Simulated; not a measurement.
# B4C: what a guessed cell relaxes into, part 2 of 2

The task: take a trial cell of B4C to zero force and stress.

DFT PBE, scalar-relativistic, plane waves, PAW. The steps go on from the part before.

## (5) Spin check on a coarse mesh

input.yaml

```yaml
crystal:
  lattice:
    - [3.2791357451, 0.0, 0.0]
    - [0.0, 3.2791357451, 0.0]
    - [0.0, 0.0, 3.2791357451]
  atoms:
    - { symbol: B, position: [0.0, 0.5, 0.5] }
    - { symbol: B, position: [0.5, 0.5, 0.0] }
    - { symbol: B, position: [0.5, 0.0, 0.5] }
    - { symbol: B, position: [0.0, 0.0, 0.0] }
    - { symbol: C, position: [0.5, 0.5, 0.5], spin: 1.0 }
basis:
  ecutwfc: 420
kpoints:
  mp_grid: { grid: [6, 6, 6] }
hamiltonian:
  xc: pbe
scf:
  occupations: { method: gaussian, width: 0.1 }
  lower_state_search: "off"
output:
  forces: true
  stress: true
  eigenvalues: true
  populations: true
magnetization:
  spin_polarized: true
```

Command:

```
$ dft run input.yaml --threads 1 --pin off --max-ram 2560MiB --backend cpu --events-out ev --progress --plain --runs-dir out
```

Standard output (excerpt; [...] marks lines left out):

```text
[...]
SCF converged after 17 iterations
Magnetization: 0.0000 μB (8.0000 up, 8.0000 down)
Absolute magnetization: 0.0000 μB (∫|ρ↑−ρ↓|, with the PAW one-centre terms)
Spin contamination: 0.0000 ħ² per cell (⟨S²⟩ above its minimum at these occupations)
Per-site moments (μB) at R_I (Å): [(7.885516453584776e-7, 0.676321747426875), (7.885516453433994e-7, 0.676321747426875), (7.885516453394354e-7, 0.676321747426875), (-3.5537015815695703e-8, 0.9564633877389574), (2.1039907229530213e-7, 0.676321747426875)]
Free energy (F): -864.377868 eV
[...]
E sigma→0 (E₀):  -864.369154 eV
Entropy (-TS):   -0.017429 eV (-3.486 meV/atom)
Fermi energy:    11.245795 eV
[...]
--- Forces (eV/Å), atoms counted from 1 ---
  atom   1  B      0.00000000     0.00000000     0.00000000
  atom   2  B     -0.00000000    -0.00000000    -0.00000000
  atom   3  B      0.00000000    -0.00000000    -0.00000000
  atom   4  B     -0.00000000    -0.00000000    -0.00000000
  atom   5  C      0.00000000    -0.00000000     0.00000000
[...]
--- Stress (GPa, compression-positive) ---
       -0.291311       0.000000       0.000000
        0.000000      -0.291311       0.000000
       -0.000000       0.000000      -0.291311
  P = ⅓ Tr σ = -0.2913 GPa (-2.913 kbar)
--- Band table (eV; the first three rows and the last of 40) ---
  k-point 0 ↑: bands = ["-7.4612", "1.7915", "1.7915", "1.7915", "4.8846", "8.8841", "8.8841", "11.6622", "11.6622", "11.6622", "15.0636", "15.0636", "15.0636", "19.8428"]
[...]
--- Löwdin populations: 5 sites ---
  site symbol       q [e]    m [muB]
     0      B      2.7618     0.0000
     1      B      2.7618     0.0000
     2      B      2.7618     0.0000
     3      B      3.2514     0.0000
     4      C      4.3614     0.0000
  spilling = 0.006363 (of n_electrons = 16.000000)
```

Run time: 1.2 s. Hardware: 1 thread of AMD EPYC 9R45 (Zen 5), shared host; peak memory 0.31 GiB.

Site by site:

```tsv
atom	Löwdin electrons
B1	2.76
B2	2.76
B3	2.76
B4	3.25
C5	4.36
```

The same cell is solved with trial moments on C. The largest site moment that stays is 0.00 μB and the cell's total 0.00 μB. The workflow keeps spin only above 0.25 μB on a site, so the next run goes without spin.

## (6) Relaxation on the finer mesh

The end of the coarse run is made exact in the group found at a tolerance of 0.06 Å and reduced to its primitive cell.

input.yaml

```yaml
crystal:
  lattice:
    - [3.2791357451, 0.0, 0.0]
    - [0.0, 3.2791357451, 0.0]
    - [0.0, 0.0, 3.2791357451]
  atoms:
    - { symbol: B, position: [0.0, 0.5, 0.5] }
    - { symbol: B, position: [0.5, 0.5, 0.0] }
    - { symbol: B, position: [0.5, 0.0, 0.5] }
    - { symbol: B, position: [0.0, 0.0, 0.0] }
    - { symbol: C, position: [0.5, 0.5, 0.5] }
basis:
  ecutwfc: 420
kpoints:
  mp_grid: { grid: [12, 12, 12] }
hamiltonian:
  xc: pbe
scf:
  occupations: { method: gaussian, width: 0.1 }
output:
  forces: true
  stress: true
  eigenvalues: true
relax:
  adjacent_minimum: "off"
  f_tol: 0.01
  max_steps: 80
  cell: { stress_tol: 0.05 }
```

Command:

```
$ dft run input.yaml --threads 1 --pin off --max-ram 2560MiB --backend cpu --events-out ev --progress --plain --runs-dir out
```

Standard output (excerpt; [...] marks lines left out):

```text
Warning: RAYON_NUM_THREADS=1 ignored (pool sized by the plan → 1); use --threads N
[...]
Pseudopotentials: kind: paw
Pseudopotential: B, paw, valence charge 3, recommended cutoff 420 eV (normal), B.paw
Pseudopotential: C, paw, valence charge 4, recommended cutoff 420 eV (normal), C.paw
Functional definition: PBE
[...]
Crystal: 5 atoms, lattice volume = 35.260 Å³
Basis set: ecut = 420 eV, 739 PW (Γ), exchange–correlation on 48×48×48 points (8 copies of the dense FFT grid, shifted against one another)
Bands: 13, of which v1, the nominal top of the filled ones, is band 8 counted from 1 (7 counted from 0)
Symmetry: 48 space group operations
Space group: Pm-3m (ITA 221), of the structure as read, at distance tolerance 3.3e-5 Å
k-points: 84 of 1728
[...]
SCF iter   1: F=—  HF=-864.453906 eV  |F-HF|=—  |Δ(HF+E_count)|=         —  Δρ=9.70e-3  dr2=4.07e-2  ethr=1.77e-3  ⟨swp⟩=4.7  Hψ=5569  notcnv=0
[...]
  P = ⅓ Tr σ = 0.0027 GPa (0.027 kbar)
--- Band table (eV; the first three rows and the last of 84) ---
  k-point 0: bands = ["-7.4752", "1.7742", "1.7742", "1.7742", "4.8531", "8.8760", "8.8760", "11.6383", "11.6383", "11.6383", "15.0585", "15.0585", "15.0585"]
[...]
--- Relaxed structure (3 steps of the walk, 3 accepted, 1 SCFs on fresh bases) ---
  F+E_penalty+E_count = -864.44552312 eV   max|allowed force component| = 9.072e-31 eV/Å   (the final SCF, on the basis selected at the relaxed cell)
  cell:  # Å, volume = 35.2931 Å³
    - [3.280171018914224, -1.0291688140319292e-33, -5.150859512723154e-34]
    - [-1.0291688140319292e-33, 3.280171018914224, -5.0154425635084264e-37]
    - [-5.150859512723154e-34, -5.0154425635084264e-37, 3.280171018914224]
  atoms:
    - { symbol: B, position: [-3.1545965437096084e-38, 0.5, 0.5] }
    - { symbol: B, position: [0.5, 0.5, 1.1471260159041222e-38] }
    - { symbol: B, position: [0.5, -7.408522182237771e-39, 0.5] }
    - { symbol: B, position: [1.978792377148512e-37, -2.628830468265704e-39, -1.7206890237733626e-38] }
    - { symbol: C, position: [0.5, 0.5, 0.5] }
```

It took 3.7 s on 1 thread of AMD EPYC 9R45 (Zen 5), shared host; peak memory 0.37 GiB.

Relaxation path:

```csv
step,E - E(step 1) (eV/cell),largest force component (eV/Å),pressure (GPa),volume (Å³)
1,0.0000,0.0000,0.17,35.26
2,0.0000,0.0000,0.09,35.27
3,0.0001,0.0000,0.00,35.29
4,-0.0001,0.0000,0.00,35.29
```

Step 1 is the start. Step 4 repeats the geometry before it on a plane-wave basis chosen anew for that cell, so its energy need not be comparable with the rows above.

|  | before | after | change |
| --- | --- | --- | --- |
| a (Å) | 3.279 | 3.280 | 0.0 % |
| b (Å) | 3.279 | 3.280 | 0.0 % |
| c (Å) | 3.279 | 3.280 | 0.0 % |
| volume (Å³/atom) | 7.05 | 7.06 | +0.1 % |
| shortest distance (Å) | 1.640 | 1.640 | 0.0 % |
| space group (0.01 Å) | Pm-3m | Pm-3m | same |

The run keeps the 48 symmetry operations of the start, so it could not have lowered the symmetry.

## (7) Variant: symmetry.detect false, scf.algorithm density_mixing

input.yaml

```yaml
crystal:
  lattice:
    - [3.2801710189, 0.0, 0.0]
    - [0.0, 3.2801710189, 0.0]
    - [0.0, 0.0, 3.2801710189]
  atoms:
    - { symbol: B, position: [0.0, 0.5, 0.5] }
    - { symbol: B, position: [0.5, 0.5, 0.0] }
    - { symbol: B, position: [0.5, 0.0, 0.5] }
    - { symbol: B, position: [0.0, 0.0, 0.0] }
    - { symbol: C, position: [0.5, 0.5, 0.5] }
  symmetry: { detect: false }
basis:
  ecutwfc: 420
kpoints:
  mp_grid: { grid: [12, 12, 12] }
hamiltonian:
  xc: pbe
scf:
  occupations: { method: gaussian, width: 0.1 }
  algorithm: density_mixing
output:
  forces: true
  eigenvalues: true
  stress: true
```

Command:

```
$ dft run input.yaml --threads 1 --pin off --max-ram 2560MiB --backend cpu --events-out ev --progress --plain --runs-dir out
```

Standard output (excerpt; [...] marks lines left out):

```text
Warning: RAYON_NUM_THREADS=1 ignored (pool sized by the plan → 1); use --threads N
[...]
Pseudopotentials: kind: paw
Pseudopotential: B, paw, valence charge 3, recommended cutoff 420 eV (normal), B.paw
Pseudopotential: C, paw, valence charge 4, recommended cutoff 420 eV (normal), C.paw
Functional definition: PBE
[...]
Crystal: 5 atoms, lattice volume = 35.293 Å³
Basis set: ecut = 420 eV, 739 PW (Γ), exchange–correlation on 48×48×48 points (8 copies of the dense FFT grid, shifted against one another)
Bands: 13, of which v1, the nominal top of the filled ones, is band 8 counted from 1 (7 counted from 0)
Symmetry: 1 space group operations
k-points: 868 of 1728 (time reversal used)
[...]
SCF iter   1: F=—  HF=-864.453841 eV  |F-HF|=—  |Δ(HF+E_count)|=         —  Δρ=9.62e-3  dr2=4.00e-2  ethr=1.77e-3  ⟨swp⟩=4.8  Hψ=57849  notcnv=0
[...]
SCF iter   6: F=-864.445523 eV  HF=-864.445523 eV  |F-HF|=6.21e-8  |Δ(HF+E_count)|=   1.44e-7  Δρ=1.53e-5  dr2=7.88e-8  ethr=6.25e-10  ⟨swp⟩=6.9  Hψ=54498  notcnv=0
[...]
SCF converged after 6 iterations
Free energy (F): -864.445523 eV
[...]
E sigma→0 (E₀):  -864.439924 eV
Entropy (-TS):   -0.011199 eV (-2.240 meV/atom)
Fermi energy:    11.201872 eV
[...]
--- Forces (eV/Å), atoms counted from 1 ---
  atom   1  B     -0.00000010     0.00000002     0.00000003
  atom   2  B      0.00000002     0.00000001     0.00000002
  atom   3  B      0.00000002    -0.00000000     0.00000000
  atom   4  B     -0.00000004    -0.00000003    -0.00000003
  atom   5  C      0.00000016    -0.00000000    -0.00000005
[...]
--- Stress (GPa, compression-positive) ---
        0.000846       0.000000       0.000000
        0.000000       0.000878       0.000000
        0.000000       0.000000       0.000869
  P = ⅓ Tr σ = 0.0009 GPa (0.009 kbar)
--- Band table (eV; the first three rows and the last of 868) ---
  k-point 0: bands = ["-7.4753", "1.7741", "1.7741", "1.7741", "4.8530", "8.8761", "8.8761", "11.6383", "11.6383", "11.6383", "15.0586", "15.0586", "15.0586"]
[...]
```

Wall time 12 s (1 thread of AMD EPYC 9R45 (Zen 5), shared host); peak memory 0.76 GiB.

```tsv
run	ending	energy change	pressure (GPa)	gap (eV)	force (eV/Å)	cycles	time
step 6	converged	0	0.0	0.00	0.00	-	3.7 s
variant	converged	0.0 meV/atom	0.0	0.00	0.00	6	12 s
```

Same state: the changed use of symmetry and solver leaves the energy within 0.5 meV/atom.

## (8) What came out

This closing draws on all 2 parts. Changes of volume or cell count from the first structure of part 1.

| quantity | value |
| --- | --- |
| symmetry at the end (tolerance 0.05 Å) | space group Pm-3m (No. 221) |
| conventional cell | a = 3.280 Å, b = 3.280 Å, c = 3.280 Å, α = 90.00°, β = 90.00°, γ = 90.00° |
| volume | 7.06 Å³/atom |
| energy over the elements | +2.03 eV/atom |
| gap on the mesh | none (metal) |

In words: The space group Pm-3m (No. 221) is kept, and the volume per atom shrinks by 9.4 % from the first guess. The formation energy is positive, so the separate elements lie lower. No finished test with a distortion of lower symmetry is shown, so the end may be a saddle point. Other magnetic orders were not searched.
